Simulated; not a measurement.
# CH₆AlNSi: a spread of methods and bases, part 2 of 2

Gaussian basis; the settings change from run to run. The steps go on from the part before.

### 5 wB97M-V/aug-cc-pVTZ

Input file in.yaml:

```yaml
crystal:
  periodic: [false, false, false]
  atoms:
    - {symbol: Si, position_ang: [-1.339047, 0.478535, -0.345996]}
    - {symbol: C, position_ang: [0.044103, -0.699620, 0.018598]}
    - {symbol: N, position_ang: [1.021857, -0.288211, 1.110183]}
    - {symbol: Al, position_ang: [1.863990, -0.215552, -0.385169]}
    - {symbol: H, position_ang: [-2.147139, 0.011836, -1.509092]}
    - {symbol: H, position_ang: [-2.269315, 0.678231, 0.807515]}
    - {symbol: H, position_ang: [-0.772998, 1.821502, -0.677090]}
    - {symbol: H, position_ang: [-0.242844, -1.755675, 0.040507]}
    - {symbol: H, position_ang: [0.704514, -0.167672, 2.055633]}
    - {symbol: H, position_ang: [3.220079, 0.085527, -1.112189]}
basis:
  gaussian: {orbitals: aug-cc-pVTZ}
hamiltonian: {xc: {name: wB97M-V}}
output: {forces: true}
```

Launch:

```console
> dft run in.yaml --threads 2 --pin off --events-out ev --progress --plain --max-ram 4352MiB
```

The log of the run:

```text
Functional definition: wB97M-V
  name "wB97M-V"
  cite "Mardirossian & Head-Gordon, J. Chem. Phys. 144, 214110 (2016) doi:10.1063/1.4952647"
  cite "Becke, J. Chem. Phys. 107, 8554 (1997) doi:10.1063/1.475007"
  cite "Vydrov & Van Voorhis, J. Chem. Phys. 133, 244103 (2010) doi:10.1063/1.3521275"
  # Of w^i u^j: cxij and so on, Table III.
  parameter omega = 0.3/bohr
  parameter cx = 0.15
  parameter cx01 = 1.007
  parameter cx10 = 0.259
  parameter css00 = 0.443
  parameter css04 = -1.437
  parameter css10 = -4.535
  parameter css20 = -3.390
  parameter css43 = 4.278
  parameter cos00 = 1.000
  parameter cos10 = 1.358
  parameter cos20 = 2.924
  parameter cos21 = -8.812
  parameter cos60 = -1.390
  parameter cos61 = 9.142
  parameter b = 6.0
  parameter c = 0.01
  gx(w, u) = 1 - cx + cx01*u + cx10*w
  gss(w, u) = css00 + css04*u^4 + css10*w + css20*w^2 + css43*w^4*u^3
  gos(w, u) = cos00 + cos10*w + (cos20 + cos21*u)*w^2 + (cos60 + cos61*u)*w^6
  exchange = spin_sum(e_x_unif_sr(omega)*gx(b97_w, b97_u_x)) + cx*exact_x_sr(omega) + exact_x_lr(omega)
  correlation = spin_sum(e_c_pw_mod_same_spin*gss(b97_w, b97_u_same))
      + integral(e_c_pw_mod_opposite_spin*gos(b97_w_opposite, b97_u_opposite)) + vv10(b, c)
1475 factors; their error is unknown
582 factors; integrals over basis functions are off by at most 3.5e-5 eV
mean field evaluation 1: about -17087.4131 eV, gradient 6.5e1 eV
mean field evaluation 2: about -17078.4851 eV, gradient 8.8e1 eV
mean field evaluation 4: about -17097.0076 eV, gradient 4.8e0 eV
mean field evaluation 8: about -17097.0671 eV, gradient 6.1e-2 eV
mean field evaluation 16: about -17097.0828 eV, gradient 1.2e-4 eV
mean field -17097.08275896 eV, -628.3062025727 hartree, gradient 3.7e-5 eV, S^2 0.000000; 0 other end points of the search recorded, 0 dependent functions left out
the calculation of the forces begins
reference -17097.08284669 eV, -628.3062057971 hartree; 23, 23 occupied and 307, 307 virtual orbitals, 1475 factors
Total energy: -17097.08284669 eV, -628.3062057971 hartree
Atom 0 at    -1.339047     0.478535    -0.345996 Å, force    -0.148406     0.083081    -0.005153 eV/Å
Atom 1 at     0.044103    -0.699620     0.018598 Å, force    -0.116735    -0.196365    -0.191100 eV/Å
Atom 2 at     1.021857    -0.288211     1.110183 Å, force    -0.009024     0.063064     0.381295 eV/Å
Atom 3 at     1.863990    -0.215552    -0.385169 Å, force     0.278925     0.036343    -0.250069 eV/Å
Atom 4 at    -2.147139     0.011836    -1.509092 Å, force     0.065926     0.036840     0.086498 eV/Å
Atom 5 at    -2.269315     0.678231     0.807515 Å, force     0.072052    -0.012896    -0.085855 eV/Å
Atom 6 at    -0.772998     1.821502    -0.677090 Å, force    -0.029138    -0.087125     0.020378 eV/Å
Atom 7 at    -0.242844    -1.755675     0.040507 Å, force     0.028929     0.119971     0.014445 eV/Å
Atom 8 at     0.704514    -0.167672     2.055633 Å, force     0.006805    -0.008956    -0.033547 eV/Å
Atom 9 at     3.220079     0.085527    -1.112189 Å, force    -0.149334    -0.033956     0.063106 eV/Å
Dipole moment:     0.387870    -0.097149    -0.085930 e Å
```

Wall time 27 s (2 threads of Intel Xeon at 2.60GHz, shared host); peak memory 1.2 GiB.

Largest force 0.387 eV/Å, dipole 1.96 D.

### 6 rPW86-PBE/ANO-RCC-VTZP

This run has finite nuclei.

in.yaml, as its differences from that of step 5:

```diff
@@ -14,4 +14,3 @@
 basis:
-  gaussian: {orbitals: aug-cc-pVTZ}
-hamiltonian: {xc: {name: wB97M-V}}
-output: {forces: true}
+  gaussian: {orbitals: ANO-RCC-VTZP, nuclear_model: gaussian}
+hamiltonian: {xc: {name: rPW86-PBE}}
```

The command is unchanged.

The log of the run:

```text
Functional definition: rPW86-PBE
  name "rPW86-PBE"
  cite "Murray, Lee & Langreth, J. Chem. Theory Comput. 5, 2754 (2009) doi:10.1021/ct900365q"
  cite "Perdew, Burke & Ernzerhof, Phys. Rev. Lett. 77, 3865 (1996) doi:10.1103/PhysRevLett.77.3865"
  parent pbe
  exchange = rpw86_x
  correlation = pbe_c
1498 factors; their error is unknown
mean field evaluation 1: about -17133.3329 eV, gradient 8.8e1 eV
mean field evaluation 2: about -16987.1519 eV, gradient 2.0e2 eV
mean field evaluation 4: about -17149.9230 eV, gradient 2.1e1 eV
mean field evaluation 8: about -17151.0988 eV, gradient 2.3e-1 eV
mean field evaluation 16: about -17151.0606 eV, gradient 5.4e-4 eV
mean field -17151.06056448 eV, -630.2898503382 hartree, gradient 2.9e-5 eV, S^2 0.000000; 0 other end points of the search recorded, 0 dependent functions left out
reference -17151.06072650 eV, -630.2898562924 hartree; 23, 23 occupied and 189, 189 virtual orbitals, 1498 factors
Total energy: -17151.06072650 eV, -630.2898562924 hartree
Relativity: scalar
```

Run time: 11 s. Hardware: 2 threads of Intel Xeon at 2.60GHz, shared host; peak memory 0.4 GiB.

### 7 PBEsol/def2-TZVPP

Options: D3(BJ) with three-body dispersion.

in.yaml, as its differences from that of step 6:

```diff
@@ -14,3 +14,3 @@
 basis:
-  gaussian: {orbitals: ANO-RCC-VTZP, nuclear_model: gaussian}
-hamiltonian: {xc: {name: rPW86-PBE}}
+  gaussian: {orbitals: def2-TZVPP}
+hamiltonian: {xc: {name: PBEsol}, dispersion: d3bjatm}
```

Launched as before.

The log of the run:

```text
Functional definition: PBEsol
  name "PBEsol"
  cite "Perdew et al., Phys. Rev. Lett. 100, 136406 (2008) doi:10.1103/PhysRevLett.100.136406"
  cite "Perdew, Burke & Ernzerhof, Phys. Rev. Lett. 77, 3865 (1996) doi:10.1103/PhysRevLett.77.3865"
  parent pbesol
  exchange = pbesol_x
  correlation = pbesol_c
1246 factors; their error is unknown
mean field evaluation 1: about -17033.1919 eV, gradient 8.4e1 eV
mean field evaluation 2: about -16894.7189 eV, gradient 2.0e2 eV
mean field evaluation 4: about -17048.2667 eV, gradient 2.3e1 eV
mean field evaluation 8: about -17049.5873 eV, gradient 2.0e-1 eV
mean field evaluation 16: about -17049.5631 eV, gradient 2.2e-4 eV
mean field -17049.56314104 eV, -626.5598888244 hartree, gradient 3.7e-5 eV, S^2 0.000000; 0 other end points of the search recorded, 0 dependent functions left out
reference -17049.56318975 eV, -626.5598906143 hartree; 23, 23 occupied and 207, 207 virtual orbitals, 1246 factors
Total energy: -17049.65135164 eV, -626.5631305040 hartree
```

Wall time 2.3 s (2 threads of Intel Xeon at 2.60GHz, shared host); peak memory 0.29 GiB.

### 8 r2SCAN50/aug-pcseg-2

Set apart from the defaults: a grid of angular degree 23, the search for lower states set to light.

in.yaml, as its differences from that of step 7:

```diff
@@ -14,3 +14,5 @@
 basis:
-  gaussian: {orbitals: def2-TZVPP}
-hamiltonian: {xc: {name: PBEsol}, dispersion: d3bjatm}
+  gaussian: {orbitals: aug-pcseg-2, final_grid: {core_spheres: 8, valence_spheres: 7, degree: 23}}
+hamiltonian: {xc: {name: r2SCAN50}}
+scf: {lower_state_search: light}
+output: {forces: true}
```

The command is unchanged.

The log of the run:

```text
Functional definition: r2SCAN50
  name "r2SCAN50"
  cite "Bursch, Neugebauer, Ehlert & Grimme, J. Chem. Phys. 156, 134105 (2022) doi:10.1063/5.0086040"
  cite "Furness, Kaplan, Ning, Perdew & Sun, J. Phys. Chem. Lett. 11, 8208 (2020) doi:10.1021/acs.jpclett.0c02405"
  cite "Furness, Kaplan, Ning, Perdew & Sun, J. Phys. Chem. Lett. 11, 9248 (2020) doi:10.1021/acs.jpclett.0c03077"
  parent r2scan
  parameter a = 0.5
  parameter k0 = 0.174
  parameter k1 = 0.065
  parameter a1 = 4.9479
  exchange = (1 - a)*r2scan_x(k0 = k0, k1 = k1, a1 = a1) + a*exact_x
  correlation = r2scan_c
1525 factors; their error is unknown
mean field evaluation 1: about -17086.2327 eV, gradient 6.2e1 eV
mean field evaluation 2: about -17070.9674 eV, gradient 9.6e1 eV
mean field evaluation 4: about -17095.1191 eV, gradient 5.5e0 eV
mean field evaluation 8: about -17095.1894 eV, gradient 5.7e-2 eV
mean field evaluation 16: about -17095.3516 eV, gradient 9.9e-5 eV
mean field -17095.35159285 eV, -628.2425833917 hartree, gradient 1.5e-5 eV, S^2 0.000000; 0 other end points of the search recorded, 0 dependent functions left out
the calculation of the forces begins
reference -17095.35160861 eV, -628.2425839710 hartree; 23, 23 occupied and 307, 307 virtual orbitals, 1525 factors
Total energy: -17095.35160861 eV, -628.2425839710 hartree
Atom 0 at    -1.339047     0.478535    -0.345996 Å, force     0.018499    -0.026047     0.038506 eV/Å
Atom 1 at     0.044103    -0.699620     0.018598 Å, force     0.139097    -0.029797     0.037608 eV/Å
Atom 2 at     1.021857    -0.288211     1.110183 Å, force    -0.139647     0.026671    -0.074373 eV/Å
Atom 3 at     1.863990    -0.215552    -0.385169 Å, force    -0.277422    -0.047551     0.358818 eV/Å
Atom 4 at    -2.147139     0.011836    -1.509092 Å, force     0.130922     0.071571     0.178688 eV/Å
Atom 5 at    -2.269315     0.678231     0.807515 Å, force     0.144718    -0.028404    -0.181061 eV/Å
Atom 6 at    -0.772998     1.821502    -0.677090 Å, force    -0.076229    -0.194738     0.046983 eV/Å
Atom 7 at    -0.242844    -1.755675     0.040507 Å, force     0.100130     0.342855     0.006011 eV/Å
Atom 8 at     0.704514    -0.167672     2.055633 Å, force     0.152805    -0.068842    -0.494223 eV/Å
Atom 9 at     3.220079     0.085527    -1.112189 Å, force    -0.192873    -0.045719     0.083043 eV/Å
Dipole moment:     0.406415    -0.093178    -0.092780 e Å
```

It took 11 s on 2 threads of Intel Xeon at 2.60GHz, shared host; peak memory 1.2 GiB.

Largest force 0.522 eV/Å, dipole 2.05 D.

### 9 LC-wPBE/cc-pVDZ

This run has high accuracy.

in.yaml, as its differences from that of step 8:

```diff
@@ -14,5 +14,4 @@
 basis:
-  gaussian: {orbitals: aug-pcseg-2, final_grid: {core_spheres: 8, valence_spheres: 7, degree: 23}}
-hamiltonian: {xc: {name: r2SCAN50}}
-scf: {lower_state_search: light}
-output: {forces: true}
+  gaussian: {orbitals: cc-pVDZ}
+hamiltonian: {xc: {name: LC-wPBE}}
+accuracy: high
```

Launched as before.

The log of the run:

```text
Functional definition: LC-wPBE
  name "LC-wPBE"
  cite "Vydrov & Scuseria, J. Chem. Phys. 125, 234109 (2006) doi:10.1063/1.2409292"
  cite "Heyd & Scuseria, J. Chem. Phys. 120, 7274 (2004) doi:10.1063/1.1668634"
  cite "Ernzerhof & Perdew, J. Chem. Phys. 109, 3313 (1998) doi:10.1063/1.476928"
  cite "Perdew, Burke & Ernzerhof, Phys. Rev. Lett. 77, 3865 (1996) doi:10.1103/PhysRevLett.77.3865"
  parent pbe
  parameter omega = 0.4/bohr
  exchange = pbe_x_sr(omega) + exact_x_lr(omega)
  correlation = pbe_c
2253 factors; integrals over basis functions are off by at most 3.8e-9 eV
605 factors; integrals over basis functions are off by at most 2.3e-9 eV
mean field evaluation 1: about -17085.1458 eV, gradient 4.9e1 eV
mean field evaluation 2: about -17083.7942 eV, gradient 5.6e1 eV
mean field evaluation 4: about -17090.9678 eV, gradient 2.6e0 eV
mean field evaluation 8: about -17090.9896 eV, gradient 9.2e-2 eV
mean field evaluation 16: about -17090.9896 eV, gradient 4.7e-5 eV
mean field -17090.98964659 eV, -628.0822848232 hartree, gradient 3.9e-8 eV, S^2 0.000000; 0 other end points of the search recorded, 0 dependent functions left out
reference -17090.98964659 eV, -628.0822848232 hartree; 23, 23 occupied and 71, 71 virtual orbitals, 2253 factors
Total energy: -17090.98964659 eV, -628.0822848232 hartree
```

It took 4.4 s on 2 threads of Intel Xeon at 2.60GHz, shared host; peak memory 0.34 GiB.

### 10 All runs side by side

```csv
level,charge,multiplicity,geometry,functions,energy (eV),time
SVWN5/x2c-TZVPPall,0,1,shaken,230,-17045.588,15 s
revPBE/6-31++G**,0,1,shaken,120,-17093.177,0.95 s
PBE0-DH/def2-TZVPP,0,3,relaxed,230,-17084.848,74 s
wB97M-V/aug-cc-pVTZ,0,1,relaxed,330,-17097.083,27 s
rPW86-PBE/ANO-RCC-VTZP,0,1,relaxed,212,-17151.061,11 s
PBEsol/def2-TZVPP,0,1,relaxed,230,-17049.651,2.3 s
r2SCAN50/aug-pcseg-2,0,1,relaxed,330,-17095.352,11 s
LC-wPBE/cc-pVDZ,0,1,relaxed,94,-17090.990,4.4 s
```

### 11 Results

The summary covers parts 1 to 2.

| quantity | value |
| --- | --- |
| runs | 8 |
| quickest | revPBE/6-31++G**, 0.95 s |
| slowest | PBE0-DH/def2-TZVPP, 74 s |
| spread of total energies, same state and geometry | 101.4 eV |
| dipole, same state and geometry | 1.96 to 2.05 D |

What this shows: PBE0-DH/def2-TZVPP took 77 times as long as revPBE/6-31++G**. The jobs differ in tasks and options as well as level. The totals spread over 101 eV; they can't be compared across methods or bases. Some of these runs are scalar-relativistic and others not, which shifts the totals of all-electron atoms past neon by eV; core potentials, where a basis has them, take the core out of the total altogether. At the PBE0-D4/def2-TZVP geometry and in the same state, runs without warnings or point charges leave forces up to 0.52 eV/Å (r2SCAN50/aug-pcseg-2), against 4.9 eV/Å where the atoms were moved.
